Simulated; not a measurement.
# ZnSiH4S: single points with varied inputs

How do the results and run time of ZnSiH4S respond when the settings are drawn wide?

Computed with an electronic-structure code, Gaussian basis. Level: the settings change from run to run.

## Step 1: The geometry

The structure was relaxed beforehand with PBE0-D4/def2-TZVP.

7 atoms, charge 0, spin multiplicity 1.

Atoms are counted from 1 here; the program's logs count them from 0.

Bond lengths: S1–Si2 2.139 Å, S1–H4 1.344 Å, Si2–H5 1.484 Å, Si2–H6 1.482 Å, Si2–H7 1.485 Å. Angles: Si2–S1–H4 94.7°, S1–Si2–H5 111.4°, S1–Si2–H6 104.8°, S1–Si2–H7 111.4°, H5–Si2–H6 110.2°, H5–Si2–H7 109.1°, H6–Si2–H7 110.0°.

As a file:

```tsv
atom	x (Å)	y (Å)	z (Å)
S1	-1.56066	-0.28791	-0.05429
Si2	0.26546	0.82560	-0.03877
Zn3	0.66775	-3.02069	1.32183
H4	-1.33579	-0.85287	-1.25280
H5	0.31650	1.79625	-1.16079
H6	0.26122	1.54310	1.25799
H7	1.44672	-0.07147	-0.11888
```

## Step 2: PBEsol/def2-SVP

Options: atoms shaken by 0.15 Å, density fitting with def2-universal-jkfit, relativity set to scalar.

Contents of in.yaml:

```yaml
crystal:
  periodic: [false, false, false]
  atoms:
    - {symbol: S, position_ang: [-1.809276, -0.534527, -0.032185]}
    - {symbol: Si, position_ang: [0.307353, 0.753880, 0.109877]}
    - {symbol: Zn, position_ang: [0.595275, -2.745875, 0.977914]}
    - {symbol: H, position_ang: [-1.647457, -0.829499, -1.355781]}
    - {symbol: H, position_ang: [0.492332, 1.795256, -1.259150]}
    - {symbol: H, position_ang: [-0.011018, 1.546749, 1.242918]}
    - {symbol: H, position_ang: [1.461426, -0.321105, -0.380643]}
basis:
  gaussian: {orbitals: def2-SVP, fitting: {mean_field: def2-universal-jkfit}}
hamiltonian: {xc: {name: PBEsol}, pseudopotentials: {relativity: scalar}}
output: {forces: true}
```

The run is started by

```
$ dft run in.yaml --threads 2 --pin off --events-out ev --progress --plain --max-ram 4352MiB
```

Log:

```text
Functional definition: PBEsol
  name "PBEsol"
  cite "Perdew et al., Phys. Rev. Lett. 100, 136406 (2008) doi:10.1103/PhysRevLett.100.136406"
  cite "Perdew, Burke & Ernzerhof, Phys. Rev. Lett. 77, 3865 (1996) doi:10.1103/PhysRevLett.77.3865"
  parent pbesol
  exchange = pbesol_x
  correlation = pbesol_c
592 factors; integrals over basis functions are off by at most 4.4e-1 eV
mean field evaluation 1: about -67495.3575 eV, gradient 2.4e1 eV
mean field evaluation 2: about -67494.0311 eV, gradient 3.6e1 eV
mean field evaluation 4: about -67496.4933 eV, gradient 2.9e0 eV
mean field evaluation 8: about -67496.5174 eV, gradient 8.9e-2 eV
mean field -67496.51737635 eV, -2480.4512627980 hartree, gradient 6.1e-5 eV, S^2 0.000000; 0 other end points of the search recorded, 0 dependent functions left out
the calculation of the forces begins
reference -67496.51741843 eV, -2480.4512643447 hartree; 32, 32 occupied and 55, 55 virtual orbitals, 592 factors
Total energy: -67496.51741843 eV, -2480.4512643447 hartree
Relativity: scalar
Atom 0 at    -1.809276    -0.534527    -0.032185 Å, force     1.939399     1.237022     0.174378 eV/Å
Atom 1 at     0.307353     0.753880     0.109877 Å, force    -0.739169    -1.789281    -5.027415 eV/Å
Atom 2 at     0.595275    -2.745875     0.977914 Å, force    -0.044293     0.020347    -0.023170 eV/Å
Atom 3 at    -1.647457    -0.829499    -1.355781 Å, force     0.093881    -0.006274    -0.002123 eV/Å
Atom 4 at     0.492332     1.795256    -1.259150 Å, force    -0.522948    -1.166790     1.877524 eV/Å
Atom 5 at    -0.011018     1.546749     1.242918 Å, force     0.253975     0.633530     1.633731 eV/Å
Atom 6 at     1.461426    -0.321105    -0.380643 Å, force    -0.980844     1.071447     1.367075 eV/Å
Dipole moment:     0.231679     0.239949    -0.060693 e Å
```

Wall time 2 s (2 threads of Arm Neoverse N1, shared host).

Largest force 5.387 eV/Å, dipole 1.63 D.

## Step 3: MP2/aug-pcseg-2


Contents of in.yaml:

```yaml
crystal:
  periodic: [false, false, false]
  atoms:
    - {symbol: S, position_ang: [-1.827963, -0.141931, -0.159062]}
    - {symbol: Si, position_ang: [0.124709, 1.300772, -0.475752]}
    - {symbol: Zn, position_ang: [0.598849, -2.765508, 1.294242]}
    - {symbol: H, position_ang: [-1.562533, -0.673551, -1.430416]}
    - {symbol: H, position_ang: [0.148168, 1.669360, -0.971827]}
    - {symbol: H, position_ang: [0.037869, 1.522941, 1.321675]}
    - {symbol: H, position_ang: [1.227152, 0.055455, 0.001569]}
basis:
  gaussian: {orbitals: aug-pcseg-2, final_grid: {core_spheres: 8, valence_spheres: 7, degree: 23}}
total_charge: 1
magnetization: {spin_polarized: true, initial_magnetization: 1}
hamiltonian: {xc: {name: HF}}
correlation: {method: mp2}
output: {forces: true}
```

Launched as before.

Log (excerpt; [...] marks lines left out):

```text
Functional definition: HF
  name "HF"
  cite "Fock, Z. Phys. 61, 126 (1930) doi:10.1007/BF01340294"
  parent pbe
[...]
1829 factors; integrals over basis functions are off by at most 8.9e-4 eV
[...]
mean field -67076.50083731 eV, -2465.0159396859 hartree, gradient 4.1e-6 eV, S^2 0.751490; 1 other end points of the search recorded, 0 dependent functions left out
15 core orbitals not correlated, not the lowest: weight in the atoms' cores, before any rotation towards them, 0.998 or more for the frozen orbitals, at most 0.000 for the correlated occupied ones
reference -67076.50083731 eV, -2465.0159396859 hartree; 17, 16 occupied and 241, 242 virtual orbitals, 1829 factors
second order -26.38123253 eV of doubles, -0.00000000 eV of singles
[...]
Total energy: -67102.88206984 eV, -2465.9854320995 hartree
Atom 0 at    -1.827963    -0.141931    -0.159062 Å, force     2.455923     0.517839    -2.055706 eV/Å
Atom 1 at     0.124709     1.300772    -0.475752 Å, force    -6.763664  -100.888135   135.929069 eV/Å
Atom 2 at     0.598849    -2.765508     1.294242 Å, force    -0.371302     0.541131    -0.269834 eV/Å
Atom 3 at    -1.562533    -0.673551    -1.430416 Å, force    -0.567795     0.346979     1.305150 eV/Å
Atom 4 at     0.148168     1.669360    -0.971827 Å, force     6.392612    96.826668  -129.889206 eV/Å
Atom 5 at     0.037869     1.522941     1.321675 Å, force     0.117475     0.685987    -3.360221 eV/Å
Atom 6 at     1.227152     0.055455     0.001569 Å, force    -1.263248     1.969531    -1.659253 eV/Å
Dipole moment:     0.788394    -0.851531     0.231172 e Å
```

Wall time 1.9 min (2 threads of Arm Neoverse N1, shared host); peak memory 1.3 GiB.

Largest force 169.413 eV/Å, ⟨S²⟩ 0.751.

## Step 4: RPBE/cc-pVTZ

This run has multiplicity 3, density fitting with def2-universal-jkfit, D3(BJ) with three-body dispersion, relativity set to none, the search for lower states set to off.

Contents of in.yaml:

```yaml
crystal:
  periodic: [false, false, false]
  atoms:
    - {symbol: S, position_ang: [-1.560657, -0.287915, -0.054287]}
    - {symbol: Si, position_ang: [0.265460, 0.825596, -0.038772]}
    - {symbol: Zn, position_ang: [0.667749, -3.020688, 1.321828]}
    - {symbol: H, position_ang: [-1.335794, -0.852868, -1.252796]}
    - {symbol: H, position_ang: [0.316499, 1.796246, -1.160786]}
    - {symbol: H, position_ang: [0.261222, 1.543101, 1.257991]}
    - {symbol: H, position_ang: [1.446721, -0.071472, -0.118877]}
basis:
  gaussian: {orbitals: cc-pVTZ, fitting: {mean_field: def2-universal-jkfit}}
magnetization: {spin_polarized: true, initial_magnetization: 2}
hamiltonian: {xc: {name: RPBE}, dispersion: d3bjatm, pseudopotentials: {relativity: none}}
scf: {lower_state_search: off}
output: {forces: true}
```

The command is unchanged.

Log (excerpt; [...] marks lines left out):

```text
Functional definition: RPBE
  name "RPBE"
  cite "Hammer, Hansen & Nørskov, Phys. Rev. B 59, 7413 (1999) doi:10.1103/PhysRevB.59.7413"
  cite "Perdew, Burke & Ernzerhof, Phys. Rev. Lett. 77, 3865 (1996) doi:10.1103/PhysRevLett.77.3865"
[...]
592 factors; integrals over basis functions are off by at most 1.1e0 eV
[...]
mean field -67193.46586332 eV, -2469.3143251101 hartree, gradient 5.2e-6 eV, S^2 2.001811; 0 other end points of the search recorded, 0 dependent functions left out
[...]
reference -67193.46591235 eV, -2469.3143269118 hartree; 33, 31 occupied and 159, 161 virtual orbitals, 592 factors
Total energy: -67194.37846466 eV, -2469.3478625907 hartree
Atom 0 at    -1.560657    -0.287915    -0.054287 Å, force    -0.226787    -0.372426     0.420558 eV/Å
Atom 1 at     0.265460     0.825596    -0.038772 Å, force     0.284047     0.066787     0.104267 eV/Å
Atom 2 at     0.667749    -3.020688     1.321828 Å, force    -0.232574     0.392611    -0.190197 eV/Å
Atom 3 at    -1.335794    -0.852868    -1.252796 Å, force     0.069239    -0.136286    -0.277581 eV/Å
Atom 4 at     0.316499     1.796246    -1.160786 Å, force    -0.014254     0.139360    -0.194330 eV/Å
Atom 5 at     0.261222     1.543101     1.257991 Å, force    -0.036977     0.090792     0.163443 eV/Å
Atom 6 at     1.446721    -0.071472    -0.118877 Å, force     0.157306    -0.180838    -0.026160 eV/Å
Dipole moment:     0.020312     0.218004    -0.219206 e Å
Checks for a lower state left out: stability, starts, cluster_reference, orbital_swaps, neighbouring_geometries, increment
```

It took 8 s on 2 threads of Arm Neoverse N1, shared host.

Largest force 0.606 eV/Å, dipole 1.49 D, ⟨S²⟩ 2.002.

## Step 5: BHLYP/def2-mTZVPP

Set apart from the defaults: charge +1, multiplicity 2, density fitting with def2-universal-jkfit, finite nuclei, D3(BJ) with three-body dispersion.

Changes to in.yaml since step 4:

```diff
@@ -11,6 +11,6 @@
 basis:
-  gaussian: {orbitals: cc-pVTZ, fitting: {mean_field: def2-universal-jkfit}}
-magnetization: {spin_polarized: true, initial_magnetization: 2}
-hamiltonian: {xc: {name: RPBE}, dispersion: d3bjatm, pseudopotentials: {relativity: none}}
-scf: {lower_state_search: off}
+  gaussian: {orbitals: def2-mTZVPP, fitting: {mean_field: def2-universal-jkfit}, nuclear_model: gaussian}
+total_charge: 1
+magnetization: {spin_polarized: true, initial_magnetization: 1}
+hamiltonian: {xc: {name: BHLYP}, dispersion: d3bjatm}
 output: {forces: true}
```

The command is unchanged.

Log (excerpt; [...] marks lines left out):

```text
Functional definition: BHLYP
  name "BHLYP"
  cite "Becke, J. Chem. Phys. 98, 1372 (1993) doi:10.1063/1.464304"
  cite "Becke, Phys. Rev. A 38, 3098 (1988) doi:10.1103/PhysRevA.38.3098"
  cite "Lee, Yang & Parr, Phys. Rev. B 37, 785 (1988) doi:10.1103/PhysRevB.37.785"
[...]
592 factors; integrals over basis functions are off by at most 3.4e-1 eV
[...]
mean field -67189.10446043 eV, -2469.1540465099 hartree, gradient 8.4e-5 eV, S^2 0.755739; 2 other end points of the search recorded, 0 dependent functions left out
[...]
reference -67189.10464322 eV, -2469.1540532273 hartree; 32, 31 occupied and 75, 76 virtual orbitals, 592 factors
Total energy: -67189.37178943 eV, -2469.1638706695 hartree
Atom 0 at    -1.560657    -0.287915    -0.054287 Å, force     0.041645    -0.948097     0.087871 eV/Å
Atom 1 at     0.265460     0.825596    -0.038772 Å, force     1.006196     1.120475     0.040007 eV/Å
Atom 2 at     0.667749    -3.020688     1.321828 Å, force    -0.394392     0.414747    -0.182806 eV/Å
Atom 3 at    -1.335794    -0.852868    -1.252796 Å, force    -0.143464     0.042209     0.041209 eV/Å
Atom 4 at     0.316499     1.796246    -1.160786 Å, force    -0.134148    -0.360350     0.230098 eV/Å
Atom 5 at     0.261222     1.543101     1.257991 Å, force    -0.050917    -0.288174    -0.245704 eV/Å
Atom 6 at     1.446721    -0.071472    -0.118877 Å, force    -0.324920     0.019191     0.029325 eV/Å
Dipole moment:     0.456411    -0.882209     0.204968 e Å
```

Wall time 6.5 s (2 threads of Arm Neoverse N1, shared host).

Largest force 1.506 eV/Å, ⟨S²⟩ 0.756.

## Step 6: B2GP-PLYP/6-31G*

Set apart from the defaults: charge +1, multiplicity 2, atoms shaken by 0.08 Å, finite nuclei, high accuracy.

Contents of in.yaml:

```yaml
crystal:
  periodic: [false, false, false]
  atoms:
    - {symbol: S, position_ang: [-1.494464, -0.191141, -0.061347]}
    - {symbol: Si, position_ang: [0.328654, 0.924555, 0.013284]}
    - {symbol: Zn, position_ang: [0.597583, -3.072502, 1.312265]}
    - {symbol: H, position_ang: [-1.261310, -0.750757, -1.255216]}
    - {symbol: H, position_ang: [0.252239, 1.702247, -1.296427]}
    - {symbol: H, position_ang: [0.248620, 1.587761, 1.220305]}
    - {symbol: H, position_ang: [1.374210, -0.158889, -0.052284]}
basis:
  gaussian: {orbitals: "6-31G*", nuclear_model: gaussian}
total_charge: 1
magnetization: {spin_polarized: true, initial_magnetization: 1}
hamiltonian: {xc: {name: B2GP-PLYP}}
accuracy: high
output: {forces: true}
```

Same command.

Log (excerpt; [...] marks lines left out):

```text
Functional definition: B2GP-PLYP
  name "B2GP-PLYP"
  cite "Karton, Tarnopolsky, Lamère, Schatz & Martin, J. Phys. Chem. A 112, 12868 (2008) doi:10.1021/jp801805p"
  cite "Becke, Phys. Rev. A 38, 3098 (1988) doi:10.1103/PhysRevA.38.3098"
  cite "Lee, Yang & Parr, Phys. Rev. B 37, 785 (1988) doi:10.1103/PhysRevB.37.785"
[...]
1586 factors; integrals over basis functions are off by at most 1.5e-8 eV
[...]
mean field -67151.12721394 eV, -2467.7584084434 hartree, gradient 7.7e-8 eV, S^2 0.753219; 3 other end points of the search recorded, 0 dependent functions left out
15 core orbitals not correlated, not the lowest: weight in the atoms' cores, before any rotation towards them, 1.000 or more for the frozen orbitals, at most 0.000 for the correlated occupied ones
reference -67151.12723357 eV, -2467.7584091650 hartree; 17, 16 occupied and 50, 51 virtual orbitals, 1586 factors
second order -14.90926249 eV of doubles, -0.00000000 eV of singles
[...]
Total energy: -67156.49456807 eV, -2467.9556550697 hartree
Atom 0 at    -1.494464    -0.191141    -0.061347 Å, force    -0.523621    -1.082723     0.512610 eV/Å
Atom 1 at     0.328654     0.924555     0.013284 Å, force     0.388843    -1.035054    -3.195002 eV/Å
Atom 2 at     0.597583    -3.072502     1.312265 Å, force    -0.393677     0.402053    -0.163853 eV/Å
Atom 3 at    -1.261310    -0.750757    -1.255216 Å, force    -0.064006     0.016430    -0.153080 eV/Å
Atom 4 at     0.252239     1.702247    -1.296427 Å, force     0.447668    -0.174819     0.994852 eV/Å
Atom 5 at     0.248620     1.587761     1.220305 Å, force     0.123597     1.205278     1.878283 eV/Å
Atom 6 at     1.374210    -0.158889    -0.052284 Å, force     0.021195     0.668836     0.126191 eV/Å
Dipole moment:     0.634302    -0.869486     0.274217 e Å
```

Wall time 52 s (2 threads of Arm Neoverse N1, shared host); peak memory 0.43 GiB.

Largest force 3.381 eV/Å, ⟨S²⟩ 0.753.

## Step 7: MP2/aug-cc-pVTZ

This run has charge +1, multiplicity 2, finite nuclei, high accuracy.

Contents of in.yaml:

```yaml
crystal:
  periodic: [false, false, false]
  atoms:
    - {symbol: S, position_ang: [-1.560657, -0.287915, -0.054287]}
    - {symbol: Si, position_ang: [0.265460, 0.825596, -0.038772]}
    - {symbol: Zn, position_ang: [0.667749, -3.020688, 1.321828]}
    - {symbol: H, position_ang: [-1.335794, -0.852868, -1.252796]}
    - {symbol: H, position_ang: [0.316499, 1.796246, -1.160786]}
    - {symbol: H, position_ang: [0.261222, 1.543101, 1.257991]}
    - {symbol: H, position_ang: [1.446721, -0.071472, -0.118877]}
basis:
  gaussian: {orbitals: aug-cc-pVTZ, nuclear_model: gaussian}
total_charge: 1
magnetization: {spin_polarized: true, initial_magnetization: 1}
hamiltonian: {xc: {name: HF}}
correlation: {method: mp2}
accuracy: high
output: {forces: true}
```

Launched as before.

Log (excerpt; [...] marks lines left out):

```text
Functional definition: HF
  name "HF"
  cite "Fock, Z. Phys. 61, 126 (1930) doi:10.1007/BF01340294"
  parent pbe
[...]
4309 factors; integrals over basis functions are off by at most 4.0e-9 eV
[...]
mean field -67114.71753355 eV, -2466.4203773685 hartree, gradient 2.9e-8 eV, S^2 0.751390; 0 other end points of the search recorded, 0 dependent functions left out
15 core orbitals not correlated, not the lowest: weight in the atoms' cores, before any rotation towards them, 1.000 or more for the frozen orbitals, at most 0.000 for the correlated occupied ones
reference -67114.71753355 eV, -2466.4203773685 hartree; 17, 16 occupied and 253, 254 virtual orbitals, 4309 factors
second order -32.12887645 eV of doubles, -0.00000000 eV of singles
[...]
Total energy: -67146.84641000 eV, -2467.6010918004 hartree
Atom 0 at    -1.560657    -0.287915    -0.054287 Å, force    -0.020121    -0.801851     0.176090 eV/Å
Atom 1 at     0.265460     0.825596    -0.038772 Å, force     0.496931     0.922379    -0.100383 eV/Å
Atom 2 at     0.667749    -3.020688     1.321828 Å, force    -0.309109     0.388705    -0.171996 eV/Å
Atom 3 at    -1.335794    -0.852868    -1.252796 Å, force    -0.063366     0.072621     0.000297 eV/Å
Atom 4 at     0.316499     1.796246    -1.160786 Å, force    -0.028886    -0.249145     0.131520 eV/Å
Atom 5 at     0.261222     1.543101     1.257991 Å, force    -0.009192    -0.205703    -0.091901 eV/Å
Atom 6 at     1.446721    -0.071472    -0.118877 Å, force    -0.066257    -0.127007     0.056373 eV/Å
Dipole moment:     0.608439    -1.182356     0.362308 e Å
```

Run time: 5.5 min. Hardware: 2 threads of Arm Neoverse N1, shared host; peak memory 2.9 GiB.

Largest force 1.053 eV/Å, ⟨S²⟩ 0.751.

## Step 8: B2PLYP/6-31G

This run has charge -1, multiplicity 2, coordinates scaled by 0.92, the search for lower states set to light.

Contents of in.yaml:

```yaml
crystal:
  periodic: [false, false, false]
  atoms:
    - {symbol: S, position_ang: [-1.435804, -0.264882, -0.049944]}
    - {symbol: Si, position_ang: [0.244223, 0.759548, -0.035670]}
    - {symbol: Zn, position_ang: [0.614329, -2.779033, 1.216082]}
    - {symbol: H, position_ang: [-1.228930, -0.784638, -1.152572]}
    - {symbol: H, position_ang: [0.291179, 1.652547, -1.067923]}
    - {symbol: H, position_ang: [0.240324, 1.419653, 1.157352]}
    - {symbol: H, position_ang: [1.330983, -0.065754, -0.109367]}
basis:
  gaussian: {orbitals: 6-31G}
total_charge: -1
magnetization: {spin_polarized: true, initial_magnetization: 1}
hamiltonian: {xc: {name: B2PLYP}}
scf: {lower_state_search: light}
```

Same command.

Log (excerpt; [...] marks lines left out):

```text
Functional definition: B2PLYP
  name "B2PLYP"
  cite "Grimme, J. Chem. Phys. 124, 034108 (2006) doi:10.1063/1.2148954"
  cite "Becke, Phys. Rev. A 38, 3098 (1988) doi:10.1103/PhysRevA.38.3098"
  cite "Lee, Yang & Parr, Phys. Rev. B 37, 785 (1988) doi:10.1103/PhysRevB.37.785"
[...]
695 factors; integrals over basis functions are off by at most 2.7e-4 eV
[...]
mean field -67161.65852185 eV, -2468.1454268707 hartree, gradient 3.3e-6 eV, S^2 0.752035; 6 other end points of the search recorded, 0 dependent functions left out
15 core orbitals not correlated, not the lowest: weight in the atoms' cores, before any rotation towards them, 1.000 or more for the frozen orbitals, at most 0.000 for the correlated occupied ones
reference -67161.65868063 eV, -2468.1454327060 hartree; 18, 17 occupied and 30, 31 virtual orbitals, 695 factors
second order -11.91061818 eV of doubles, -0.00000000 eV of singles
Total energy: -67164.87454754 eV, -2468.2636136350 hartree
```

Wall time 12 s (2 threads of Arm Neoverse N1, shared host).

⟨S²⟩ 0.752.

## Step 9: HSE06/6-31G

Set apart from the defaults: atoms shaken by 0.03 Å, relativity set to none, high accuracy.

Contents of in.yaml:

```yaml
crystal:
  periodic: [false, false, false]
  atoms:
    - {symbol: S, position_ang: [-1.561546, -0.312336, -0.110288]}
    - {symbol: Si, position_ang: [0.234529, 0.819748, -0.037955]}
    - {symbol: Zn, position_ang: [0.670987, -3.022130, 1.314250]}
    - {symbol: H, position_ang: [-1.399912, -0.861049, -1.215908]}
    - {symbol: H, position_ang: [0.366298, 1.775312, -1.192345]}
    - {symbol: H, position_ang: [0.241242, 1.601173, 1.297176]}
    - {symbol: H, position_ang: [1.443658, -0.086475, -0.084737]}
basis:
  gaussian: {orbitals: 6-31G}
hamiltonian: {xc: {name: HSE06}, pseudopotentials: {relativity: none}}
accuracy: high
output: {forces: true}
```

The command is unchanged.

Log (excerpt; [...] marks lines left out):

```text
Functional definition: HSE06
  name "HSE06"
  cite "Heyd, Scuseria & Ernzerhof, J. Chem. Phys. 118, 8207 (2003) doi:10.1063/1.1564060"
  cite "Krukau, Vydrov, Izmaylov & Scuseria, J. Chem. Phys. 125, 224106 (2006) doi:10.1063/1.2404663"
  cite "Heyd & Scuseria, J. Chem. Phys. 120, 7274 (2004) doi:10.1063/1.1668634"
  cite "Ernzerhof & Perdew, J. Chem. Phys. 109, 3313 (1998) doi:10.1063/1.476928"
  cite "Perdew, Burke & Ernzerhof, Phys. Rev. Lett. 77, 3865 (1996) doi:10.1103/PhysRevLett.77.3865"
  parent pbe
[...]
  # The whole range is PBE's own exchange, as in plane waves. The composition of these papers is wPBEh.
[...]
1308 factors; integrals over basis functions are off by at most 4.2e-8 eV
114 factors; integrals over basis functions are off by at most 1.1e-9 eV
[...]
mean field -67171.12379693 eV, -2468.4932693141 hartree, gradient 6.2e-8 eV, S^2 0.000000; 0 other end points of the search recorded, 0 dependent functions left out
[...]
reference -67171.12380062 eV, -2468.4932694498 hartree; 32, 32 occupied and 31, 31 virtual orbitals, 1308 factors
Total energy: -67171.12380062 eV, -2468.4932694498 hartree
Atom 0 at    -1.561546    -0.312336    -0.110288 Å, force    -2.021980     1.011161     3.798905 eV/Å
Atom 1 at     0.234529     0.819748    -0.037955 Å, force     1.838421     1.265357     0.670630 eV/Å
Atom 2 at     0.670987    -3.022130     1.314250 Å, force    -0.020123     0.044801    -0.011394 eV/Å
Atom 3 at    -1.399912    -0.861049    -1.215908 Å, force     0.485486    -1.949083    -3.844728 eV/Å
Atom 4 at     0.366298     1.775312    -1.192345 Å, force    -0.091870     0.024199     0.039292 eV/Å
Atom 5 at     0.241242     1.601173     1.297176 Å, force    -0.097826    -0.462944    -0.711116 eV/Å
Atom 6 at     1.443658    -0.086475    -0.084737 Å, force    -0.092108     0.066510     0.058410 eV/Å
Dipole moment:     0.219470     0.117103    -0.263362 e Å
```

Run time: 11 s. Hardware: 2 threads of Arm Neoverse N1, shared host.

Largest force 4.421 eV/Å, dipole 1.74 D.

## Step 10: The runs in one table

```tsv
level	charge	multiplicity	geometry	functions	energy (eV)	time
PBEsol/def2-SVP	0	1	shaken	87	-67496.517	2 s
MP2/aug-pcseg-2	1	2	shaken	273	-67102.882	1.9 min
RPBE/cc-pVTZ	0	3	relaxed	192	-67194.378	8 s
BHLYP/def2-mTZVPP	1	2	relaxed	107	-67189.372	6.5 s
B2GP-PLYP/6-31G*	1	2	shaken	82	-67156.495	52 s
MP2/aug-cc-pVTZ	1	2	relaxed	285	-67146.846	5.5 min
B2PLYP/6-31G	-1	2	scaled	63	-67164.875	12 s
HSE06/6-31G	0	1	shaken	63	-67171.124	11 s
```

## Step 11: What came out

| quantity | value |
| --- | --- |
| runs | 8 |
| quickest | PBEsol/def2-SVP, 2 s |
| slowest | MP2/aug-cc-pVTZ, 5.5 min |

In words: The runs differ in state or geometry as well as level, so their energies can't be set against each other. MP2/aug-cc-pVTZ took 165 times as long as PBEsol/def2-SVP.
